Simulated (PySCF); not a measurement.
# PBE/aug-cc-pVDZ run of CHBFO+ (SMILES [O+]#CBF)

What is the vertical singlet–triplet gap of CHBFO+ at PBE/aug-cc-pVDZ? 

The calculation is run with PySCF 2.14.0.

## (1) The structure to begin with

The species is CHBFO+ (5 atoms), meant as a singlet with charge +1. As SMILES, `[O+]#CBF`. Geometry: relaxed at GFN2-xTB.

Bond lengths: O1–C2 1.103 Å, C2–B3 1.597 Å, B3–F4 1.267 Å, B3–H5 1.177 Å. Angles: O1–C2–B3 170.6°, C2–B3–F4 119.5°, C2–B3–H5 115.9°, F4–B3–H5 124.6°.

## (2) A single-point energy at PBE/aug-cc-pVDZ

input.py reads:

```python
from pyscf import gto, dft

mol = gto.Mole()
mol.atom = '''
O      0.933468    -2.301838     3.001603
C      0.277317    -1.171933     1.378215
B     -0.251163     0.719249    -0.913172
F     -2.294902     0.531372    -2.147655
H      1.335262     2.223131    -1.318972
'''
mol.max_memory = 1860
mol.verbose = 4
mol.basis = 'aug-cc-pvdz'
mol.charge = 1
mol.unit = 'bohr'
mol.build()

calc0 = dft.RKS(mol)
calc0.xc = 'pbe'
calc0.grids.level = 8
calc0.conv_tol = 1e-10
calc0.kernel()
if not calc0.converged:
    calc0 = calc0.newton().run(calc0.mo_coeff, calc0.mo_occ)

e_final = calc0.e_tot
print('E = %.10f Eh' % e_final)
```

The run is started by

```
$ OMP_NUM_THREADS=1 python input.py
```

Log:

```text
PySCF version 2.14.0

[INPUT] num. atoms = 5
[INPUT] num. electrons = 28
[INPUT] charge = 1
[INPUT] spin (= nelec alpha-beta = 2S) = 0
[INPUT] symmetry False subgroup None
[INPUT] Mole.unit = bohr
[INPUT] Symbol           X                Y                Z      unit          X                Y                Z       unit  Magmom
[INPUT]  1 O      0.493969992723  -1.218080212830   1.588379903829 AA    0.933468000000  -2.301838000000   3.001603000000 Bohr   0.0
[INPUT]  2 C      0.146749836601  -0.620160236325   0.729319969748 AA    0.277317000000  -1.171933000000   1.378215000000 Bohr   0.0
[INPUT]  3 B     -0.132909735826   0.380610179777  -0.483229812050 AA   -0.251163000000   0.719249000000  -0.913172000000 Bohr   0.0
[INPUT]  4 F     -1.214409839695   0.281189952921  -1.136490082918 AA   -2.294902000000   0.531372000000  -2.147655000000 Bohr   0.0
[INPUT]  5 H      0.706590221007   1.176430262090  -0.697969924242 AA    1.335262000000   2.223131000000  -1.318972000000 Bohr   0.0

nuclear repulsion = 88.9641194269023
number of shells = 37
number of NR pGTOs = 151
number of NR cGTOs = 101
basis = aug-cc-pvdz
ecp = {}

******** <class 'pyscf.dft.rks.RKS'> ********
method = RKS
initial guess = minao
damping factor = 0
level_shift factor = 0
DIIS = <class 'pyscf.scf.diis.CDIIS'>
diis_start_cycle = 1
diis_space = 8
diis_damp = 0
SCF conv_tol = 1e-10
SCF conv_tol_grad = None
SCF max_cycles = 50
direct_scf = True
direct_scf_tol = 1e-13
XC library pyscf.dft.libxc version 7.0.0
    S. Lehtola, C. Steigemann, M. J.T. Oliveira, and M. A.L. Marques.,  SoftwareX 7, 1–5 (2018)
XC functionals = pbe
    J. P. Perdew, K. Burke, and M. Ernzerhof.,  Phys. Rev. Lett. 77, 3865 (1996)
    J. P. Perdew, K. Burke, and M. Ernzerhof.,  Phys. Rev. Lett. 78, 1396 (1997)
    J. P. Perdew, K. Burke, and M. Ernzerhof.,  Phys. Rev. Lett. 77, 3865 (1996)
    J. P. Perdew, K. Burke, and M. Ernzerhof.,  Phys. Rev. Lett. 78, 1396 (1997)
radial grids:
    Treutler-Ahlrichs [JCP 102, 346 (1995); DOI:10.1063/1.469408] (M4) radial grids

becke partition: Becke, JCP 88, 2547 (1988); DOI:10.1063/1.454033
pruning grids: <function nwchem_prune>
grids dens level: 8
symmetrized grids: False
atomic radii adjust function: <function treutler_atomic_radii_adjust>
small_rho_cutoff = 0
Set gradient conv threshold to 1e-05
Initial guess from minao.
tot grids = 456672
init E= -238.920448952452
  HOMO = -0.381579810551815  LUMO = -0.170051013918722  gap/eV = 5.75599
cycle= 1 E= -237.974041350347  delta_E= 0.946  |g|= 0.717  |ddm|=  3.4
  HOMO = -0.551973230515737  LUMO = -0.441857713790512  gap/eV = 2.99640
cycle= 2 E= -236.897691198422  delta_E= 1.08  |g|= 2.47  |ddm|= 1.92
  HOMO = -0.575997096120739  LUMO = -0.446134865816168  gap/eV = 3.53373
cycle= 3 E= -238.079551461929  delta_E= -1.18  |g|= 0.143  |ddm|= 1.47
  HOMO = -0.591744532195407  LUMO = -0.431057448577628  gap/eV = 4.37252
cycle= 4 E= -238.080808951535  delta_E= -0.00126  |g|= 0.142  |ddm|= 0.215
  HOMO = -0.585845230453685  LUMO = -0.430376479079714  gap/eV = 4.23052
cycle= 5 E= -238.084240615879  delta_E= -0.00343  |g|= 0.0304  |ddm|= 0.105
  HOMO = -0.585228678637165  LUMO = -0.432900721495713  gap/eV = 4.14505
cycle= 6 E= -238.084457148461  delta_E= -0.000217  |g|= 0.00443  |ddm|= 0.0316
  HOMO = -0.585136643831033  LUMO = -0.4327333700606  gap/eV = 4.14710
cycle= 7 E= -238.084461285792  delta_E= -4.14e-06  |g|= 0.00102  |ddm|= 0.00517
  HOMO = -0.585038593461711  LUMO = -0.432651732804209  gap/eV = 4.14666
cycle= 8 E= -238.084461524023  delta_E= -2.38e-07  |g|= 0.000143  |ddm|= 0.00152
  HOMO = -0.585064326426403  LUMO = -0.432668258541129  gap/eV = 4.14691
cycle= 9 E= -238.084461528568  delta_E= -4.55e-09  |g|= 1.49e-05  |ddm|= 0.000224
  HOMO = -0.585061511663505  LUMO = -0.43266635086286  gap/eV = 4.14688
cycle= 10 E= -238.084461528614  delta_E= -4.56e-11  |g|= 4.36e-06  |ddm|= 1.86e-05
  HOMO = -0.585061530570838  LUMO = -0.432666199385177  gap/eV = 4.14689
Extra cycle  E= -238.084461528606  delta_E= 7.28e-12  |g|= 8.05e-06  |ddm|= 8.07e-06
converged SCF energy = -238.084461528606
E = -238.0844615286 Eh
```

It took 30 s on 1 thread of Arm Neoverse V1, shared host; peak memory 0.52 GiB.

## (3) The triplet at the same level

job.py reads:

```python
from pyscf import gto, dft

molecule = gto.M(
    atom='''
O      0.933468    -2.301838     3.001603
C      0.277317    -1.171933     1.378215
B     -0.251163     0.719249    -0.913172
F     -2.294902     0.531372    -2.147655
H      1.335262     2.223131    -1.318972
''',
    charge=1,
    max_memory=1860,
    verbose=4,
    unit='bohr',
    basis='aug-cc-pvdz',
    spin=2,
)

myscf = dft.UKS(molecule)
myscf.xc = 'pbe'
myscf.conv_tol = 1e-10
myscf.grids.level = 8
myscf.kernel()
if not myscf.converged:
    myscf = myscf.newton().run(myscf.mo_coeff, myscf.mo_occ)

e_tot = myscf.e_tot
print('E(%s) = %.9f' % ('PBE', e_tot))
```

The run is started by

```
$ OMP_NUM_THREADS=1 python job.py
```

Log:

```text
PySCF version 2.14.0

[INPUT] num. atoms = 5
[INPUT] num. electrons = 28
[INPUT] charge = 1
[INPUT] spin (= nelec alpha-beta = 2S) = 2
[INPUT] symmetry False subgroup None
[INPUT] Mole.unit = bohr
[INPUT] Symbol           X                Y                Z      unit          X                Y                Z       unit  Magmom
[INPUT]  1 O      0.493969992723  -1.218080212830   1.588379903829 AA    0.933468000000  -2.301838000000   3.001603000000 Bohr   0.0
[INPUT]  2 C      0.146749836601  -0.620160236325   0.729319969748 AA    0.277317000000  -1.171933000000   1.378215000000 Bohr   0.0
[INPUT]  3 B     -0.132909735826   0.380610179777  -0.483229812050 AA   -0.251163000000   0.719249000000  -0.913172000000 Bohr   0.0
[INPUT]  4 F     -1.214409839695   0.281189952921  -1.136490082918 AA   -2.294902000000   0.531372000000  -2.147655000000 Bohr   0.0
[INPUT]  5 H      0.706590221007   1.176430262090  -0.697969924242 AA    1.335262000000   2.223131000000  -1.318972000000 Bohr   0.0

nuclear repulsion = 88.9641194269023
number of shells = 37
number of NR pGTOs = 151
number of NR cGTOs = 101
basis = aug-cc-pvdz
ecp = {}

[... 37 lines left out ...]
[... the frontier-level lines of each cycle are left out ...]
[... 5 lines left out ...]
[... 5 lines left out ...]
[... 5 lines left out ...]
[... 5 lines left out ...]
[... 5 lines left out ...]
[... 5 lines left out ...]
[... 5 lines left out ...]
[... 5 lines left out ...]
[... 5 lines left out ...]

cycle= 10 E= -237.916460711645  delta_E= -4.19e-08  |g|= 7.57e-05  |ddm|= 0.000435


cycle= 11 E= -237.916460715156  delta_E= -3.51e-09  |g|= 4.04e-05  |ddm|= 0.000139


cycle= 12 E= -237.916460716196  delta_E= -1.04e-09  |g|= 9.45e-06  |ddm|= 5.95e-05


cycle= 13 E= -237.916460716298  delta_E= -1.02e-10  |g|= 1.92e-06  |ddm|= 1.87e-05


cycle= 14 E= -237.916460716303  delta_E= -4.83e-12  |g|= 9.97e-07  |ddm|= 4.8e-06


Extra cycle  E= -237.9164607163  delta_E= 2.9e-12  |g|= 2.53e-06  |ddm|= 3.61e-06
converged SCF energy = -237.9164607163  <S^2> = 2.0025345  2S+1 = 3.0016892
E(PBE) = -237.916460716
```

Run time: 73 s. Hardware: 1 thread of Arm Neoverse V1, shared host; peak memory 0.54 GiB.

## (4) Summary of results

At PBE/aug-cc-pVDZ:

| quantity | value |
| --- | --- |
| singlet: total energy | -238.08446 Eh |
| singlet: HOMO energy | -15.92 eV |
| singlet: LUMO energy | -11.77 eV |
| singlet: HOMO–LUMO gap | 4.15 eV |
| triplet: total energy | -237.91646 Eh |
| triplet: HOMO energy (highest over α and β) | -11.89 eV |
| triplet: ⟨S²⟩ | 2.003 |
| vertical energy of the triplet above the singlet | 4.572 eV |

At this shape the triplet lies 4.57 eV (441 kJ/mol) above the singlet.
